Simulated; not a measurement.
**CrTe2 (P-3m1): from the listed cell to zero pressure**

Aim: the volume at which the pressure of CrTe2 (P-3m1) vanishes.

Computed with an electronic-structure code (DFT PBE, scalar-relativistic, plane waves, PAW, unless a step's input says otherwise).

The runs add the D3(BJ) dispersion term to the functional named.

**Experimental background.**

1T-CrTe₂ is built of layers of edge-sharing CrTe₆ octahedra, covalently bonded within each layer and held to one another mainly by van der Waals forces. In epitaxial films grown by molecular-beam epitaxy on sapphire (0001), electron microscopy (HAADF-STEM), with the sapphire lattice as reference, gives a = 3.93 ± 0.06 Å and c = 6.02 ± 0.05 Å [2]. This a is larger than the 3.8 Å or so usual for the bulk, so it describes the supported film and not the free crystal. X-ray analysis of the films points to little or no intercalated chromium [2].

The layers are ferromagnetic, but the easy direction differs between samples. Millimetre-sized grains, made by removing potassium from KCrTe₂, have a Curie temperature of 320 K and an in-plane easy axis at all temperatures studied, by SQUID magnetometry [1]. A film 12 unit cells thick on sapphire has an out-of-plane easy axis, read from the hysteresis of its anomalous Hall effect at low temperature [2]. Thickness and strain may both contribute to the difference.

Photoemission from an uncapped, slightly oxidised film of 18 unit cells places Te 3d₅/₂ at 572.0 eV, Te 3d₃/₂ at 582.4 eV, Cr 2p₃/₂ at 573.5 eV and Cr 2p₁/₂ at 582.7 eV, with C 1s set to 284.8 eV [2]. The Te and Cr lines overlap, which makes the chromium positions dependent on the fit.

Sources

[1] "Stability of the In-Plane Room Temperature van der Waals Ferromagnet Chromium Ditelluride and Its Conversion to Chromium-Interleaved CrTe$_2$ Compounds" (2023, arXiv:2301.09127)
[2] "ZrTe2/CrTe2: an epitaxial van der Waals platform for spintronics" (2022, doi:10.1038/s41467-022-30738-1)

The runs below aren't set against these values.

### Step 1. The structure to begin with

It takes space group P-3m1 (No. 164, trigonal). The conventional cell has a = 3.863 Å, b = 3.863 Å, c = 6.200 Å, α = 90.00°, β = 90.00°, γ = 120.00°. Cr (site symmetry -3m) is surrounded by 6 Te at 2.71 Å. Te (site symmetry 3m) has 3 Cr at 2.71 Å as nearest neighbours.

Structure file:

```
CELL_PARAMETERS angstrom
3.86326 0.00000 0.00000
-1.93163 3.34568 0.00000
0.00000 0.00000 6.19955
ATOMIC_POSITIONS crystal
Cr 0.00000 0.00000 0.50000
Te 0.33333 0.66667 0.25212
Te 0.66667 0.33333 0.74788
```

The moments start at Cr 2.00 μB.

### Step 2. First run, at the start cell

The input, input.yaml:

```yaml
crystal:
  lattice:
    - [3.8632595901, 0.0, 0.0]
    - [-1.9316297951, 3.3456809465, 0.0]
    - [0.0, 0.0, 6.1995532122]
  atoms:
    - { symbol: Cr, position: [0.0, 0.0, 0.5], spin: 2.0 }
    - { symbol: Te, position: [0.33333333, 0.66666667, 0.25212453] }
    - { symbol: Te, position: [0.66666667, 0.33333333, 0.74787547] }
basis:
  ecutwfc: 420
  ecutrho_ratio: 4
kpoints:
  mp_grid: { grid: [10, 10, 6] }
hamiltonian:
  xc: pbe
  dispersion: d3bj
scf:
  occupations: { method: gaussian, width: 0.05 }
output:
  forces: true
  stress: true
  eigenvalues: true
  populations: true
magnetization:
  spin_polarized: true
relax:
  f_tol: 0.01
  max_steps: 60
  cell: { stress_tol: 0.04 }
```

Run with:

```bash
dft run input.yaml --threads 2 --pin off --max-ram 5120MiB --backend cpu --events-out ev --progress --plain --runs-dir out
```

Output:

```text
Warning: RAYON_NUM_THREADS=2 ignored (pool sized by the plan → 2); use --threads N
Engine: dft, x86_64-unknown-linux-gnu
Pseudopotentials: kind: paw
Pseudopotential: Cr, paw, valence charge 14, recommended cutoff 420 eV (normal), Cr.paw
Pseudopotential: Te, paw, valence charge 16, recommended cutoff 420 eV (normal), Te.paw
Functional definition: PBE
  parameter kappa = 0.804
  parameter beta = 0.06672455060314922
  exchange = pbe_x(kappa = kappa, mu = beta*pi^2/3)
  correlation = pbe_c(beta = beta)
Crystal: 3 atoms, lattice volume = 80.131 Å³
Basis set: ecut = 420 eV, 1557 PW (Γ), exchange–correlation on 54×54×90 points (8 copies of the dense FFT grid, shifted against one another)
Bands: 29, of which v1, the nominal top of the filled ones, is band 23 counted from 1 (22 counted from 0)
Symmetry: 12 space group operations
Space group: P-3m1 (ITA 164), of the structure as read, at distance tolerance 4.3e-5 Å
Magnetic group: BNS 164.85 (UNI 1315), of the structure as read, at distance tolerance 4.3e-5 Å
k-points: 72 of 600
Non-local potential: Cr, projectors of the file, l = 0: 3, l = 1: 2, l = 2: 3, l = 3: 1
Non-local potential: Te, projectors of the file, l = 0: 2, l = 1: 2, l = 2: 2, l = 3: 2
PAW form: soft (Blöchl's): semilocal exchange-correlation on the pseudo side does not see the compensation charge
PAW one-centre angular grid: Cr, 590 points (default); XC on 64 Gauss nodes
PAW one-centre angular grid: Te, 590 points (default); XC on 64 Gauss nodes
Initial density: superposition of atomic densities (chi_scale 0.1, normalization cell)
Starting moments: Σ|m| = 2 μB on 1 of 3 sites
Initial wavefunctions: pseudopotential atomic-orbital guess
Functional: x = pbe(κ = 0.804, μ = 0.2195149727645171), c = pbe(β = 0.06672455060314922)
SCF iter   1: F=—  HF=-17340.101494 eV  |F-HF|=—  |Δ(HF+E_count)|=         —  Δρ=4.65e-2 (↑3.17e-2 ↓4.65e-2)  dr2=4.94e0  dr2_m=1.25e-1  M=2.101 μB ∫|m|=2.372 μB  β_m=0.30  ethr=3.10e-3  ⟨swp⟩=6.3  Hψ=17826  notcnv=0
Mixer restart at iter 1: flushing history
preconditioner: auto → Kerker (q_TF=auto, 2.487 Å⁻¹)  [metal: Δε(μ)=0.028 eV  Ē_g=7.297 eV  σ=0.050 eV  W_gap=0.30  n_scr=22 (ndim 8)  ℏωp=17.6 eV  f_vac=0.011  D(μ)=2.68/eV (n_scr^D=22)]
spin=Collinear: Kerker preconditioning applied to the charge; magnetization (m = ρ↑ − ρ↓) channel mixes plain (no charge-response kernel on spin).
SCF iter   2: F=—  HF=-17339.617839 eV  |F-HF|=—  |Δ(HF+E_count)|=   4.84e-1  Δρ=2.90e-2 (↑1.33e-2 ↓2.90e-2)  dr2=8.94e-1  dr2_m=2.06e-1  M=2.214 μB ∫|m|=2.527 μB  β_m=0.40  ethr=3.10e-3  ⟨swp⟩=3.0  Hψ=9565  notcnv=0  defer=185
SCF iter   3: F=—  HF=-17339.535918 eV  |F-HF|=—  |Δ(HF+E_count)|=   8.19e-2  Δρ=1.67e-2 (↑1.67e-2 ↓1.56e-2)  dr2=1.56e-1  dr2_m=1.64e-1  M=2.307 μB ∫|m|=2.763 μB  β_m=0.63  ethr=1.94e-3  ⟨swp⟩=2.0  Hψ=5715  notcnv=0  defer=185
SCF iter   4: F=—  HF=-17339.720463 eV  |F-HF|=—  |Δ(HF+E_count)|=         —  Δρ=1.54e-2 (↑1.54e-2 ↓7.76e-3)  dr2=9.84e-2  dr2_m=9.68e-2  M=2.475 μB ∫|m|=3.390 μB  β_m=0.70  ethr=3.38e-4  ⟨swp⟩=2.4  Hψ=7267  notcnv=0  defer=191
Mixer restart at iter 4: flushing history
SCF iter   5: F=—  HF=-17339.697887 eV  |F-HF|=—  |Δ(HF+E_count)|=   2.26e-2  Δρ=3.87e-3 (↑1.77e-3 ↓3.87e-3)  dr2=1.82e-2  dr2_m=3.22e-3  M=2.441 μB ∫|m|=3.395 μB  β_m=0.73  ethr=2.14e-4  ⟨swp⟩=2.7  Hψ=8753  notcnv=0  defer=190
SCF iter   6: F=—  HF=-17339.699342 eV  |F-HF|=—  |Δ(HF+E_count)|=   1.46e-3  Δρ=3.61e-3 (↑3.61e-3 ↓1.33e-3)  dr2=1.20e-2  dr2_m=4.13e-3  M=2.456 μB ∫|m|=3.453 μB  β_m=0.75  ethr=3.95e-5  ⟨swp⟩=2.0  Hψ=8539  notcnv=0  defer=187
SCF iter   7: F=—  HF=-17339.696651 eV  |F-HF|=—  |Δ(HF+E_count)|=   2.69e-3  Δρ=9.45e-4 (↑9.45e-4 ↓4.80e-4)  dr2=2.28e-3  dr2_m=7.95e-5  M=2.440 μB ∫|m|=3.456 μB  β_m=0.87  ethr=2.60e-5  ⟨swp⟩=2.0  Hψ=5717  notcnv=0  defer=187
SCF iter   8: F=—  HF=-17339.697048 eV  |F-HF|=—  |Δ(HF+E_count)|=   3.97e-4  Δρ=1.53e-4 (↑1.53e-4 ↓1.28e-4)  dr2=1.47e-4  dr2_m=2.49e-6  M=2.440 μB ∫|m|=3.465 μB  β_m=0.94  ethr=4.95e-6  ⟨swp⟩=2.0  Hψ=5834  notcnv=0  defer=186
SCF iter   9: F=—  HF=-17339.697124 eV  |F-HF|=—  |Δ(HF+E_count)|=   7.67e-5  Δρ=3.03e-4 (↑3.03e-4 ↓1.34e-4)  dr2=2.41e-4  dr2_m=6.18e-6  M=2.442 μB ∫|m|=3.468 μB  β_m=0.94  ethr=3.20e-7  ⟨swp⟩=2.0  Hψ=5597  notcnv=0  defer=186
SCF iter  10: F=—  HF=-17339.697145 eV  |F-HF|=—  |Δ(HF+E_count)|=   2.01e-5  Δρ=5.05e-5 (↑5.05e-5 ↓3.78e-5)  dr2=1.05e-5  dr2_m=2.11e-7  M=2.441 μB ∫|m|=3.466 μB  β_m=0.90  ethr=3.20e-7  ⟨swp⟩=2.0  Hψ=5127  notcnv=0  defer=186
SCF iter  11: F=—  HF=-17339.697144 eV  |F-HF|=—  |Δ(HF+E_count)|=   7.51e-7  Δρ=1.22e-5 (↑1.06e-5 ↓1.22e-5)  dr2=6.11e-7  dr2_m=2.68e-8  M=2.440 μB ∫|m|=3.466 μB  β_m=0.95  ethr=2.28e-8  ⟨swp⟩=2.5  Hψ=6164  notcnv=0  defer=186
SCF iter  12: F=—  HF=-17339.697144 eV  |F-HF|=—  |Δ(HF+E_count)|=   4.42e-7  Δρ=5.29e-6 (↑5.29e-6 ↓4.70e-6)  dr2=1.23e-7  dr2_m=8.15e-10  M=2.441 μB ∫|m|=3.466 μB  β_m=0.97  ethr=1.33e-9  ⟨swp⟩=2.1  Hψ=5639  notcnv=0  defer=186
SCF iter  13: F=—  HF=-17339.697144 eV  |F-HF|=—  |Δ(HF+E_count)|=   9.26e-8  Δρ=5.91e-6 (↑5.91e-6 ↓2.93e-6)  dr2=9.56e-8  dr2_m=2.72e-9  M=2.440 μB ∫|m|=3.465 μB  β_m=0.99  ethr=2.68e-10  ⟨swp⟩=2.1  Hψ=6741  notcnv=0  defer=186
SCF iter  14: F=-17339.697144 eV  HF=-17339.697144 eV  |F-HF|=5.31e-8  |Δ(HF+E_count)|=   1.38e-8  Δρ=4.36e-6 (↑4.36e-6 ↓2.35e-6)  dr2=5.74e-8  dr2_m=9.54e-10  M=2.440 μB ∫|m|=3.465 μB  ethr=2.08e-10  ⟨swp⟩=7.4  Hψ=15252  notcnv=0
SCF 1 converged in 14 iterations: F = -17339.697144 eV  dr2 = 5.74e-8
relax step   1: F+E_penalty+E_count = -17339.69714434 eV  Δ(F+E_penalty+E_count) = +0.000e0 eV  max|allowed force component| = 2.411e-2 eV/Å  Δτ_max = 0.0000 Å  P = -3.616 GPa  Ω = 80.131 Å³  (14 SCF iters, dr2 threshold 1.00e-7 eV, accepted)
[... 20 lines left out ...]
relax step   2: F+E_penalty+E_count = -17339.76686321 eV  Δ(F+E_penalty+E_count) = -6.972e-2 eV  max|allowed force component| = 3.627e-1 eV/Å  Δτ_max = 0.1481 Å  P = +1.177 GPa  Ω = 69.429 Å³  energy of the carried Pulay correction = +2.281e-3 eV  (11 SCF iters, dr2 threshold 3.00e-7 eV, accepted)
[... 15 lines left out ...]
relax step   3: F+E_penalty+E_count = -17339.76176240 eV  Δ(F+E_penalty+E_count) = +5.101e-3 eV  max|allowed force component| = 5.477e-1 eV/Å  Δτ_max = 0.1278 Å  P = +1.825 GPa  Ω = 72.676 Å³  energy of the carried Pulay correction = +1.555e-3 eV  (9 SCF iters, dr2 threshold 3.00e-7 eV, rejected (line search))
[... 20 lines left out ...]
relax step   4: F+E_penalty+E_count = -17339.79411740 eV  Δ(F+E_penalty+E_count) = -2.725e-2 eV  max|allowed force component| = 1.028e-1 eV/Å  Δτ_max = 0.0403 Å  P = +0.239 GPa  Ω = 71.365 Å³  energy of the carried Pulay correction = +1.844e-3 eV  (14 SCF iters, accepted)
[... 13 lines left out ...]
relax step   5: F+E_penalty+E_count = -17339.79746770 eV  Δ(F+E_penalty+E_count) = -3.350e-3 eV  max|allowed force component| = 2.133e-3 eV/Å  Δτ_max = 0.0213 Å  P = +0.007 GPa  Ω = 72.227 Å³  energy of the carried Pulay correction = +1.654e-3 eV  (9 SCF iters, dr2 threshold 3.00e-7 eV, accepted)
[... 15 lines left out ...]
relax step   6: F+E_penalty+E_count = -17339.79589471 eV  Δ(F+E_penalty+E_count) = +1.573e-3 eV  max|allowed force component| = 2.367e-3 eV/Å  Δτ_max = 0.0000 Å  P = +0.007 GPa  Ω = 72.227 Å³  stress off target by 1.21e-2 GPa  SCF on the basis re-selected at this cell (its energy is not comparable with the rows above)  (10 SCF iters)
basis re-selected at this cell: Δ(F+E_penalty+E_count) = +1.573e-3 eV, ΔP = +0.000 GPa vs the last step (what re-selecting the basis moved, of the pressure what is left beyond the Pulay correction that the steps carried, after the strain that the cell walked since its last selection, with what the two solves' SCF thresholds leave and, on support functions, any second-order correction that the steps lacked; it is no measure of the basis error at this ecutwfc). The dense FFT grid was sized anew with the basis: this SCF ran on 27×27×40 points, the steps before it on 27×27×45, so part of this shift can come from that change (see relax.cell in the input reference). This SCF's stress stands 1.21e-2 GPa from its target on what of the cell is left free (relax.cell.stress_tol is 4.00e-2 GPa) and its largest allowed force component is 2.37e-3 eV/Å (relax.f_tol is 1.00e-2 eV/Å): within both
SCF converged after 10 iterations
Magnetization: 2.4033 μB (24.2016 up, 21.7984 down)
Absolute magnetization: 3.2514 μB (∫|ρ↑−ρ↓|, with the PAW one-centre terms)
Spin contamination: 0.2329 ħ² per cell (⟨S²⟩ above its minimum at these occupations)
Per-site moments (μB) at R_I (Å): [(2.5894220948214337, 1.0990590543653653), (-0.12814409536538743, 1.0990590543653653), (-0.12814409536538748, 1.0990590543653653)]
Free energy (F): -17339.795895 eV
Harris-Foulkes:  -17339.795895 eV  (|F-HF|=1.09e-11)
Internal energy: -17339.794255 eV  (E = F + TS)
E sigma→0 (E₀):  -17339.795075 eV
Entropy (-TS):   -0.001640 eV (-0.547 meV/atom)
Fermi energy:    11.446799 eV
--- Per-component energies (eV) ---
  E_band       = -678.790633
  E_kinetic    = 705.523512
  E_local      = -4060.297782  (includes V_loc(G=0)·N_el)
  E_nonlocal   = -537.354957
  E_hartree    = 2302.173529
  E_xc         = -388.233573
  E_vxc        = -386.441458  (∫ρ·V_xc dr)
  E_paw        = -10523.342008  (= ΣΔE_a)
  E_vpaw       = -1004.567201  (= ΣTr[D̂ρ^β])
  E_aug_tail   = 0.000011  (compensation charges beyond the density's cutoff)
  E_ewald      = -4836.624487
  E_disp       = -1.638501  (pairwise vdW)
  E_smearing   = -0.001640  (= −TS)
  E_closure    = 0.000000  (closes the sum)
  Σ components = -17339.795895   (vs F -17339.795895, Δ=0.00e0)
--- Forces (eV/Å), atoms counted from 1 ---
  atom   1  Cr     0.00000000     0.00000000     0.00000000
  atom   2  Te     0.00000000    -0.00000000    -0.00236740
  atom   3  Te    -0.00000000     0.00000000     0.00236740
  max |Σ_I F_I| component: 2.31e-18 eV/Å
--- Stress (GPa, compression-positive) ---
        0.012095      -0.000000       0.000000
       -0.000000       0.012095      -0.000000
        0.000000      -0.000000      -0.003228
  P = ⅓ Tr σ = 0.0070 GPa (0.070 kbar)
--- Band table (eV; the first three rows and the last of 144) ---
  k-point 0 ↑: bands = ["-60.9331", "-32.3105", "-32.3105", "-32.3067", "-25.1310", "-25.1310", "-25.1229", "-25.1229", "-25.1141", "-25.1141", "-25.1095", "-25.1075", "-25.1075", "-25.1068", "-1.3904", "0.8435", "5.7801", "8.9588", "8.9588", "10.2645", "10.2645", "10.4061", "12.7187", "12.7187", "13.1947", "13.9683", "13.9683", "16.4128", "18.1874"]
[... 3 lines left out ...]
--- Relaxed structure (5 steps of the walk, 4 accepted, 1 SCFs on fresh bases) ---
  F+E_penalty+E_count = -17339.79589471 eV   max|allowed force component| = 2.367e-3 eV/Å   (the final SCF, on the basis selected at the relaxed cell)
  cell:  # Å, volume = 72.2266 Å³
    - [3.7467471083985124, 2.7996866347211706e-11, -2.5311984543541767e-33]
    - [-1.8733735542235022, 3.2447781774150006, 2.0627200139194972e-33]
    - [-4.0619324542733924e-33, 1.4770663470085062e-33, 5.940977435301047]
  atoms:
    - { symbol: Cr, position: [6.053309056949408e-35, 7.675288330225024e-35, 0.49999999999999994] }
    - { symbol: Te, position: [0.3333333333333333, 0.6666666666666666, 0.23817445075688728] }
    - { symbol: Te, position: [0.6666666666666666, 0.3333333333333333, 0.7618255492431126] }
--- Löwdin populations: 3 sites ---
  site symbol       q [e]    m [muB]
     0     Cr     13.6951     2.8801
     1     Te     16.0581    -0.2456
     2     Te     16.0581    -0.2456
  spilling = 0.004102 (of n_electrons = 46.000000)
```

Run time: 59 s. Hardware: 2 threads of Intel Xeon Platinum 8375C at 2.90GHz (Ice Lake), shared host; peak memory 0.62 GiB.

The steps of the relaxation:

```
step  energy from step 1 (meV/atom)  largest force component (eV/Å)  pressure (GPa)  volume (Å³/atom)
   1                            0.0                           0.024           -3.62            26.710
   2                          -23.2                           0.363            1.18            23.143
   3                          -21.5                           0.548            1.83            24.225
   4                          -32.3                           0.103            0.24            23.788
   5                          -33.4                           0.002            0.01            24.076
   6                          -32.9                           0.002            0.01            24.076
```

Step 1 is the start. Step 3 was tried and not accepted. Step 6 repeats the geometry before it on a plane-wave basis chosen anew for the final cell, which shifts the energy by +0.5 meV/atom.

In short: volume 24.076 Å³/atom, pressure 0.01 GPa, metallic, moments in the atoms' spheres Cr 2.59; Te -0.13 μB.

(Continued in part 2 of 2.)
